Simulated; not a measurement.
# Mg2Sn: stress in a strained cell, part 2 of 2

Aim: deform Mg2Sn (equal xx and yy strain of -1 %) and compute stress, forces and field gradients with LAPW, PAW and all-electron datasets made for the crystal.

DFT LDA; a database cell (COD). «Crystal datasets» are all-electron PAW datasets made for this crystal.

### 5 All-electron PAW on datasets made for the crystal

input.yaml

```yaml
crystal:
  lattice:
    - [0.0, 3.345705, 3.3795]
    - [3.345705, 0.0, 3.3795]
    - [3.345705, 3.345705, 0.0]
  atoms:
    - { symbol: Mg, position: [0.25, 0.25, 0.25] }
    - { symbol: Mg, position: [0.75, 0.75, 0.75] }
    - { symbol: Sn, position: [0.0, 0.0, 0.0] }
kpoints:
  mp_grid: { grid: [11, 11, 11] }
scf:
  occupations: { method: fermi_dirac, width: 0.08 }
hamiltonian:
  xc: lda
  pseudopotentials: { kind: all_electron, datasets: crystal }
output:
  forces: true
  stress: true
  eigenvalues: true
  efg: { contact_densities: true }
```

Run with:

```bash
$ dft run input.yaml --threads 1 --pin off --max-ram 4096MiB --backend cpu --events-out ev --progress --plain --runs-dir out
```

The program printed:

```text
hamiltonian.pseudopotentials.datasets: crystal makes datasets for this crystal and solves the spheres of its atoms anew in each pass: cutoff 240.0 eV, the density's 960.0 eV; for an error of 0.50 meV an atom under PBE, 1.5 meV for the cell; an energy difference from a run of another recipe may be off by several times the error for the cell, under r2SCAN by more, where some 0.1 meV an atom stays at smaller errors; Mg in spheres of 1.376 Å, 2 of its electrons in bands, 8 on its site; Sn in spheres of 1.376 Å, 14 of its electrons in bands; only band paths and densities of states list, in semicore columns, the levels of the semicore shells that are solved separately: 2s of Mg, 2p of Mg
band count auto-derived: 14 (N_el = 18.0; filled up to band 9; 13 by the electrons, moments and atoms)
Sn: output.efg is read without spin–orbit coupling, which moves field gradients at and beside such atoms by some per cent and up to a factor of two; PAW files take it under magnetization.noncollinear and magnetization.spin_orbit
Engine: dft
Pseudopotentials: kind: all_electron
Pseudopotential: Mg, paw, valence charge 10, recommended cutoff 240 eV (normal), Koelling and Harmon's equation, gaussian nucleus
Pseudopotential: Sn, paw, valence charge 14, recommended cutoff 240 eV (normal), Koelling and Harmon's equation, gaussian nucleus
Functional definition: SPW92
  exchange = slater_x
  correlation = pw_c
Crystal: 3 atoms, lattice volume = 75.659 Å³
Basis set: ecut = 240 eV, 625 PW (Γ)
Bands: 14, of which v1, the nominal top of the filled ones, is band 9 counted from 1 (8 counted from 0)
Symmetry: 16 space group operations
Space group: I4/mmm (ITA 139), of the structure as read, at distance tolerance 4.2e-5 Å
k-points: 126 of 1331
Non-local potential: Mg, projectors of the file, l = 0: 1, l = 1: 1
Non-local potential: Sn, projectors of the file, l = 0: 1, l = 1: 1, l = 2: 2
PAW form: soft (Blöchl's): semilocal exchange-correlation on the pseudo side does not see the compensation charge
PAW one-centre angular grid: Mg, 110 points (default); XC on its mesh's 2015 points in the sphere
PAW one-centre angular grid: Sn, 590 points (default); XC on its mesh's 1863 points in the sphere
Initial density: superposition of atomic densities (neutral atoms: chi_scale 0, normalization atom)
Initial wavefunctions: pseudopotential atomic-orbital guess
Functional: x = slater, c = lda
iter 1 solved again at ethr=6.36e-3 eV; its pass at ethr=1.00e-1 eV (dr2=1.14e0 eV) is discarded
SCF iter   1: F=—  HF=-178804.510222 eV  |F-HF|=—  |Δ(HF+E_count)|=         —  Δρ=2.95e-2  dr2=1.18e0  ethr=6.36e-3  ⟨swp⟩=3.3  Hψ=10699  notcnv=0
preconditioner: auto → none  [insulator: Δε(μ)=0.395 eV  Ē_g=7.664 eV  σ=0.080 eV  W_gap=0.84  n_scr=14 (ndim 8)  ℏωp=12.1 eV  f_vac=0.000  D(μ)=0.03/eV (n_scr^D=0)  ε∞_Penn≈3.5]
iter 2 solved again at ethr=4.51e-4 eV; its pass at ethr=6.36e-3 eV (dr2=8.12e-2 eV) is discarded
SCF iter   2: F=—  HF=-178804.139028 eV  |F-HF|=—  |Δ(HF+E_count)|=   3.71e-1  Δρ=1.01e-2  dr2=8.09e-2  ethr=4.51e-4  ⟨swp⟩=2.5  Hψ=8608  notcnv=0  defer=30
SCF iter   3: F=—  HF=-178804.120392 eV  |F-HF|=—  |Δ(HF+E_count)|=   1.86e-2  Δρ=2.91e-3  dr2=8.24e-3  ethr=4.49e-4  ⟨swp⟩=3.1  Hψ=3636  notcnv=0  defer=17
SCF iter   4: F=—  HF=-178804.119105 eV  |F-HF|=—  |Δ(HF+E_count)|=   1.29e-3  Δρ=5.47e-4  dr2=1.63e-4  ethr=4.58e-5  ⟨swp⟩=2.2  Hψ=2983  notcnv=0  defer=17
SCF iter   5: F=—  HF=-178804.120791 eV  |F-HF|=—  |Δ(HF+E_count)|=   1.69e-3  Δρ=1.30e-4  dr2=6.25e-6  ethr=9.07e-7  ⟨swp⟩=3.2  Hψ=4357  notcnv=0  defer=8
SCF iter   6: F=—  HF=-178804.120789 eV  |F-HF|=—  |Δ(HF+E_count)|=   1.51e-6  Δρ=3.98e-5  dr2=4.86e-7  ethr=3.47e-8  ⟨swp⟩=3.0  Hψ=3132  notcnv=0  defer=3
SCF iter   7: F=-178804.120790 eV  HF=-178804.120790 eV  |F-HF|=1.16e-10  |Δ(HF+E_count)|=   5.51e-7  Δρ=6.88e-7  dr2=4.00e-10  ethr=2.70e-9  ⟨swp⟩=3.0  Hψ=3343  notcnv=0  defer=3
SCF 1 converged in 7 iterations: F = -178804.120790 eV  dr2 = 4.00e-10
  Residual-converged pass: ⟨swp⟩=3.4  Hψ=4053  notcnv=0  max |occ|·‖R‖ = 6.4e-6 eV (tolerance 6.5e-6 eV)  dr2=3.25e-10  dr2_onsite=3.57e-9  max |Δocc| = 1.8e-9
SCF converged after 7 iterations
Free energy (F): -178804.120790 eV
Harris-Foulkes:  -178804.120790 eV  (|F-HF|=1.16e-10)
Internal energy: -178804.114085 eV  (E = F + TS)
E sigma→0 (E₀):  -178804.117438 eV
Entropy (-TS):   -0.006706 eV (-2.235 meV/atom)
Past the cutoff: the bands carry plane waves up to 1.75 times it, of which those up to 1.5 times it add -0.000156 eV an atom, each by itself; the spheres take 0.000327 eV an atom off the energy for waves past 1.75 times it
By the cutoff:   a pressure is off by up to 0.007 GPa (1.2 times the spheres' own share and the shells' term, over an atom's volume, and 0.004 GPa: a bound that held against runs at twice the plane waves)
Past the cutoffs: a stress includes 0.0017 GPa for waves and charges beyond them, in addition to the slope of what the spheres take
In the spheres:  the bands' charges fall short by 2.1e-6 e at most (sound up to 1e-3), those of shells solved beside the bands by 4.6e-8 e (sound up to 5e-4)
Fermi energy:    7.873136 eV
--- Per-component energies (eV) ---
  The terms above E_closure are by the made datasets' own strengths, without shells solved beside the bands.
--- Forces (eV/Å), atoms counted from 1 ---
  atom   1  Mg    -0.00000000    -0.00000000     0.00000000
  atom   2  Mg     0.00000000     0.00000000     0.00000000
  atom   3  Sn    -0.00000000     0.00000000     0.00000000
  max |Σ_I F_I| component: 3.47e-18 eV/Å
--- Stress (GPa, compression-positive) ---
       -0.810019       0.000000       0.000000
        0.000000      -0.810019       0.000000
        0.000000       0.000000      -1.304967
  P = ⅓ Tr σ = -0.9750 GPa (-9.750 kbar)
  It holds what live shells' own plane waves past their cutoff add
--- PAW observables at the nuclei: V_zz in 10²¹ V/m², potentials from the cell's mean, atoms counted from 1 ---
  atom   1  Mg V_zz =    +0.004920   η = 0.0000   by run symmetry: allowed
            electrostatic potential = -1098.038686 V   contact ρ = 7720.871831 e/Å³
  atom   2  Mg V_zz =    +0.004920   η = 0.0000   by run symmetry: allowed
            electrostatic potential = -1098.038686 V   contact ρ = 7720.871831 e/Å³
  atom   3  Sn V_zz =    +0.423093   η = 0.0000   by run symmetry: allowed
            electrostatic potential = -8165.214613 V   contact ρ = 1231315.499960 e/Å³
--- Band table (eV; the first three rows and the last of 126) ---
  k-point 0: bands = ["-12.9842", "-12.9842", "-12.9822", "-12.9437", "-12.9412", "-1.3383", "7.8724", "7.9169", "7.9169", "9.2933", "10.0910", "10.0910"]
  k-point 1: bands = ["-12.9841", "-12.9839", "-12.9820", "-12.9436", "-12.9412", "-1.2701", "7.0666", "7.7771", "7.8099", "9.5239", "10.2629", "10.2935"]
  k-point 2: bands = ["-12.9839", "-12.9832", "-12.9813", "-12.9435", "-12.9411", "-1.0709", "5.8188", "7.5409", "7.5828", "9.2147", "10.5684", "10.5775"]
  k-point 125: bands = ["-12.9859", "-12.9774", "-12.9773", "-12.9457", "-12.9380", "0.4390", "3.2594", "5.4180", "5.8630", "7.9901", "8.5113", "14.7449"]
```

It took 12 s on 1 thread of Arm Neoverse V1, shared host; peak memory 0.57 GiB.

Result: pressure -0.98 GPa; no gap; Vzz Mg1 0.00 (η = 0.00), Sn3 0.42 (η = 0.00) (10²¹ V/m²).

### 6 Stress and forces compared

Stress (GPa, compression positive):

```csv
method,xx,yy,zz,yz,xz,xy
LAPW,-0.81,-0.81,-1.30,0.00,0.00,0.00
PAW,-0.83,-0.83,-1.32,0.00,0.00,0.00
crystal datasets,-0.81,-0.81,-1.30,0.00,0.00,0.00
```

```
          method  pressure (GPa)  Vzz Mg1 (10²¹ V/m²)  Vzz Sn3 (10²¹ V/m²)  SCF cycles, by the record's count
            LAPW           -0.97                    –                    –                                  7
             PAW           -0.99                 0.00                 0.42                                  7
crystal datasets           -0.98                 0.00                 0.42                                  7
```

### 7 Summary of results

This closing draws on all 2 parts.

| quantity | value |
| --- | --- |
| pressure | LAPW -0.97, PAW -0.99, crystal datasets -0.98 GPa |
| largest shear or deviatoric stress (LAPW) | 0.33 GPa |

In words: The largest part of the stress beyond the pressure is 0.33 GPa in size, in the zz component; the atoms are carried along and not relaxed. No run of the undeformed cell stands beside it, so pressure and stress hold what the given cell had before the change, as far as its symmetry allows. PAW: stress within 0.02 GPa of LAPW. Crystal datasets: stress within 0.01 GPa of LAPW.
